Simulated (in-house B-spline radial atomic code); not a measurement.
**Bk⁶⁹⁺: excited configurations**

How much energy does it take to promote electrons of Bk⁶⁹⁺ to other shells? Each configuration is solved by itself and compared with the reference.

The numbers are computed with in-house B-spline radial atomic code version 1 (Dirac-Hartree-Fock, average of configuration, Fermi nucleus, basis-set limit), except any that are marked as measured or tabulated.

## Step 1: The system

- element: berkelium (Z = 97)
- charge: +69
- electrons: 28
- configuration: [Ar] 3d10
- Hamiltonian: Dirac-Coulomb
- nucleus: Fermi, rms radius 5.815 fm

The outer shells:

[Ar] 3d10
```
[Ar] core
3d [↑↓][↑↓][↑↓][↑↓][↑↓]
```

The run's settings:

```ini
Z = 97
electrons = 28.0
configuration = [Ar] 3d10
hamiltonian = dirac
method = hf
spin_polarised = False
nucleus = fermi
rms_radius = 5.815319278795736
mass_number = 247
atomic_mass = 247.070305889
speed_of_light = 137.035999084
```

This reference run was done before. Its total energy is -27718.746446 hartree, and its levels are (the highest eight at most):

```csv
orbital,occupation,energy (eV),<r> (bohr)
2s1/2,2,-30053.9,0.05187
2p1/2,2,-29194.1,0.04170
2p3/2,4,-24160.5,0.05252
3s1/2,2,-10939.3,0.1330
3p1/2,2,-10561.6,0.1244
3p3/2,4,-9316.55,0.1420
3d3/2,4,-8756.25,0.1219
3d5/2,6,-8508.76,0.1271
```

## Step 2: Configuration [Ar] 3d9 5f1

The settings differ from step 1 so:

```diff
@@ -2,3 +2,3 @@
 electrons = 28.0
-configuration = [Ar] 3d10
+configuration = [Ar] 3d9 5f1
 hamiltonian = dirac
```

The program writes no log. Results of the run, from its result record (rounded, main fields):

```text
status: converged
iterations: 7
energy [hartree]: {"total": -27503.7546544, "kinetic": 35573.9009282, "nuclear": -66568.7711666, "coulomb": 3817.51082813, "exact_exchange": -326.395244089}
breit [hartree]: {"gaunt": 46.2001, "retardation": -4.582833, "frequency_dependence": -1.249612}
qed [hartree]: {"self_energy": 42.23761, "uehling": -11.49828, "wichmann_kroll": 0.6482732}
recoil [hartree]: 0.03691933
total_with_corrections [hartree]: -27431.9624698
orbitals [hartree, bohr; first row names the columns]:
  - ["name", "occ", "eps", "<r>"]
  - ["1s1/2", 2.0, -5050.3583, 0.012599]
  - ["2s1/2", 2.0, -1109.9308, 0.051844]
  - ["2p1/2", 2.0, -1078.4375, 0.041682]
  - ["2p3/2", 4.0, -893.30067, 0.052476]
  - ["3s1/2", 2.0, -405.61557, 0.13259]
  - ["3p1/2", 2.0, -391.85274, 0.12393]
  - ["3p3/2", 4.0, -345.749, 0.14147]
  - ["3d3/2", 3.6, -325.83556, 0.12125]
  - ["3d5/2", 5.4, -316.63917, 0.12641]
  - ["5f5/2", 0.42857, -101.52222, 0.42903]
  - ["5f7/2", 0.57143, -100.94278, 0.43245]
sum_r [bohr^k]: {"-1": 686.4984, "1": 3.051208, "2": 0.5673074}
energy_minus_base [hartree]: 214.991792
energy_minus_base_with_corrections [hartree]: 214.627065
```

It took 0.43 s on 1 thread, shared host.

energy_minus_base is the energy less that of the reference run.

## Step 3: Run with [Ar] 3d9 7g1

The settings differ from step 2 so:

```diff
@@ -2,3 +2,3 @@
 electrons = 28.0
-configuration = [Ar] 3d9 5f1
+configuration = [Ar] 3d9 7g1
 hamiltonian = dirac
```

Main fields:

```text
status: converged
iterations: 7
energy [hartree]: {"total": -27452.962208, "kinetic": 35522.5679985, "nuclear": -66429.3532004, "coulomb": 3779.68124859, "exact_exchange": -325.858254622}
breit [hartree]: {"gaunt": 46.17343, "retardation": -4.575698, "frequency_dependence": -1.249941}
qed [hartree]: {"self_energy": 42.23931, "uehling": -11.49862, "wichmann_kroll": 0.6482926}
recoil [hartree]: 0.03688312
total_with_corrections [hartree]: -27381.1885426
orbitals [hartree, bohr; first row names the columns]:
  - ["name", "occ", "eps", "<r>"]
  - ["1s1/2", 2.0, -5051.802, 0.012599]
  - ["2s1/2", 2.0, -1111.3838, 0.051844]
  - ["2p1/2", 2.0, -1079.8896, 0.041681]
  - ["2p3/2", 4.0, -894.75266, 0.052475]
  - ["3s1/2", 2.0, -406.95487, 0.13255]
  - ["3p1/2", 2.0, -393.20593, 0.12389]
  - ["3p3/2", 4.0, -347.0639, 0.14141]
  - ["3d3/2", 3.6, -327.19026, 0.1212]
  - ["3d5/2", 5.4, -317.98491, 0.12635]
  - ["7g7/2", 0.44444, -50.451825, 0.89554]
  - ["7g9/2", 0.55556, -50.35344, 0.8978]
sum_r [bohr^k]: {"-1": 685.0611, "1": 3.516065, "2": 1.266075}
energy_minus_base [hartree]: 265.784238
energy_minus_base_with_corrections [hartree]: 265.400992
```

It took 0.47 s on 1 thread, shared host.

## Step 4: [Ar] 3d9 7f1

The settings differ from step 3 so:

```diff
@@ -2,3 +2,3 @@
 electrons = 28.0
-configuration = [Ar] 3d9 7g1
+configuration = [Ar] 3d9 7f1
 hamiltonian = dirac
```

Main fields:

```text
status: converged
iterations: 7
energy [hartree]: {"total": -27453.8356176, "kinetic": 35523.601304, "nuclear": -66431.2128797, "coulomb": 3779.7507684, "exact_exchange": -325.974810318}
breit [hartree]: {"gaunt": 46.18071, "retardation": -4.577628, "frequency_dependence": -1.249855}
qed [hartree]: {"self_energy": 42.23889, "uehling": -11.49852, "wichmann_kroll": 0.6482872}
recoil [hartree]: 0.03686666
total_with_corrections [hartree]: -27382.0568763
orbitals [hartree, bohr; first row names the columns]:
  - ["name", "occ", "eps", "<r>"]
  - ["1s1/2", 2.0, -5051.7811, 0.012599]
  - ["2s1/2", 2.0, -1111.3619, 0.051844]
  - ["2p1/2", 2.0, -1079.8673, 0.041682]
  - ["2p3/2", 4.0, -894.73126, 0.052475]
  - ["3s1/2", 2.0, -406.97205, 0.13256]
  - ["3p1/2", 2.0, -393.21879, 0.1239]
  - ["3p3/2", 4.0, -347.08615, 0.14142]
  - ["3d3/2", 3.6, -327.20138, 0.12121]
  - ["3d5/2", 5.4, -317.99853, 0.12636]
  - ["7f5/2", 0.42857, -51.394491, 0.93391]
  - ["7f7/2", 0.57143, -51.177864, 0.93847]
sum_r [bohr^k]: {"-1": 685.0803, "1": 3.55599, "2": 1.347856}
energy_minus_base [hartree]: 264.910828
energy_minus_base_with_corrections [hartree]: 264.532658
```

Wall time 0.45 s (1 thread, shared host).

## Step 5: Run with [Ne] 3s2 3p5 3d10 7g1

The settings differ from step 4 so:

```diff
@@ -2,3 +2,3 @@
 electrons = 28.0
-configuration = [Ar] 3d9 7f1
+configuration = [Ne] 3s2 3p5 3d10 7g1
 hamiltonian = dirac
```

Main fields:

```text
status: converged
iterations: 8
energy [hartree]: {"total": -27411.6330984, "kinetic": 35421.2489202, "nuclear": -66293.7117081, "coulomb": 3785.31079672, "exact_exchange": -324.481107238}
breit [hartree]: {"gaunt": 45.79408, "retardation": -4.525076, "frequency_dependence": -1.216606}
qed [hartree]: {"self_energy": 42.1351, "uehling": -11.48577, "wichmann_kroll": 0.6473614}
recoil [hartree]: 0.036843
total_with_corrections [hartree]: -27340.247169
orbitals [hartree, bohr; first row names the columns]:
  - ["name", "occ", "eps", "<r>"]
  - ["1s1/2", 2.0, -5052.6875, 0.012598]
  - ["2s1/2", 2.0, -1111.0889, 0.051834]
  - ["2p1/2", 2.0, -1079.7087, 0.041701]
  - ["2p3/2", 4.0, -894.42056, 0.052515]
  - ["3s1/2", 2.0, -406.32588, 0.13261]
  - ["3p1/2", 1.6667, -393.03478, 0.1239]
  - ["3p3/2", 3.3333, -346.98236, 0.1414]
  - ["3d3/2", 4.0, -326.64758, 0.12129]
  - ["3d5/2", 6.0, -317.47472, 0.12644]
  - ["7g7/2", 0.44444, -50.449399, 0.89561]
  - ["7g9/2", 0.55556, -50.35093, 0.89786]
sum_r [bohr^k]: {"-1": 683.6626, "1": 3.506053, "2": 1.263029}
energy_minus_base [hartree]: 307.113348
energy_minus_base_with_corrections [hartree]: 306.342366
```

Run time: 0.52 s. Hardware: 1 thread, shared host.

## Step 6: Run with [Ar] 3d9 6d1

The settings differ from step 5 so:

```diff
@@ -2,3 +2,3 @@
 electrons = 28.0
-configuration = [Ne] 3s2 3p5 3d10 7g1
+configuration = [Ar] 3d9 6d1
 hamiltonian = dirac
```

Main fields:

```text
status: converged
iterations: 7
energy [hartree]: {"total": -27475.2297824, "kinetic": 35546.2888949, "nuclear": -66488.7368361, "coulomb": 3793.29348148, "exact_exchange": -326.075322753}
breit [hartree]: {"gaunt": 46.21228, "retardation": -4.583787, "frequency_dependence": -1.250006}
qed [hartree]: {"self_energy": 42.23929, "uehling": -11.49825, "wichmann_kroll": 0.6482723}
recoil [hartree]: 0.03686973
total_with_corrections [hartree]: -27403.4251145
orbitals [hartree, bohr; first row names the columns]:
  - ["name", "occ", "eps", "<r>"]
  - ["1s1/2", 2.0, -5051.1843, 0.012599]
  - ["2s1/2", 2.0, -1110.8103, 0.051846]
  - ["2p1/2", 2.0, -1079.302, 0.041683]
  - ["2p3/2", 4.0, -894.18216, 0.052478]
  - ["3s1/2", 2.0, -406.5156, 0.13257]
  - ["3p1/2", 2.0, -392.75411, 0.12392]
  - ["3p3/2", 4.0, -346.63527, 0.14144]
  - ["3d3/2", 3.6, -326.73475, 0.12123]
  - ["3d5/2", 5.4, -317.53685, 0.12638]
  - ["6d3/2", 0.4, -73.220247, 0.67381]
  - ["6d5/2", 0.6, -72.29536, 0.68313]
sum_r [bohr^k]: {"-1": 685.6733, "1": 3.299215, "2": 0.8769828}
energy_minus_base [hartree]: 243.516664
energy_minus_base_with_corrections [hartree]: 243.16442
```

It took 0.38 s on 1 thread, shared host.

Radial density 4πr²n(r) and radial functions P(r) = rR(r):

```csv
r (bohr),4πr²n,3d5/2,6d5/2
0.00124,39.33,0.0001,0.0001
0.00184,61.41,0.0004,0.0002
0.00274,90.75,0.0014,0.0006
0.00409,123.3,0.0042,0.0018
0.00609,148.1,0.0127,0.0053
0.00906,152.2,0.0368,0.0152
0.0135,137.0,0.1028,0.0423
0.0201,134.8,0.2682,0.1091
0.0299,168.0,0.6361,0.2523
0.0446,177.2,1.3229,0.4936
0.0664,136.2,2.2526,0.7156
0.0988,146.7,2.8940,0.5251
0.147,119.3,2.4847,-0.3697
0.219,27.34,1.1831,-0.8234
0.326,1.383,0.2356,0.6500
0.486,0.1790,0.0125,0.4543
0.724,2.457,0.0001,-1.5604
1.08,0.2652,0.0000,-0.5284
1.61,0.0001801,0.0000,-0.0141
2.39,1.593e-09,0.0000,0.0000
```

On the record's full grid the radial density has clear maxima near r = 0.0074, 0.036, 0.12, 0.72 bohr.

## Step 7: The excitation energies

| net move | configuration | energy above the reference (eV) | with Breit, QED, recoil (eV) | largest <r> (bohr) |
| --- | --- | --- | --- | --- |
| 3d → 5f | [Ar] 3d9 5f1 | 5850.22 | 5840.30 | 0.432 |
| 3d → 6d | [Ar] 3d9 6d1 | 6626.43 | 6616.84 | 0.683 |
| 3d → 7f | [Ar] 3d9 7f1 | 7208.59 | 7198.30 | 0.938 |
| 3d → 7g | [Ar] 3d9 7g1 | 7232.36 | 7221.93 | 0.898 |
| 3p → 7g | [Ne] 3s2 3p5 3d10 7g1 | 8356.98 | 8336.00 | 0.898 |

Quantum defects of the promoted electron, δ = n − ζ/√(−2ε) with ζ = 70 and ε its orbital energy in hartree:

| promotion | δ |
| --- | --- |
| 3d → 5f | 0.079 |
| 3d → 6d | 0.193 |
| 3d → 7f | 0.087 |
| 3d → 7g | 0.028 |
| 3p → 7g | 0.027 |

**Reading.** At the bottom stands 3d → 5f (5850.22 eV), at the top 3p → 7g (8356.98 eV). Two partly filled shells share a symmetry and can mix in the average, which may lower the energy, for: 3d → 6d. These are averages over configurations, without correlation, not spectroscopic levels.
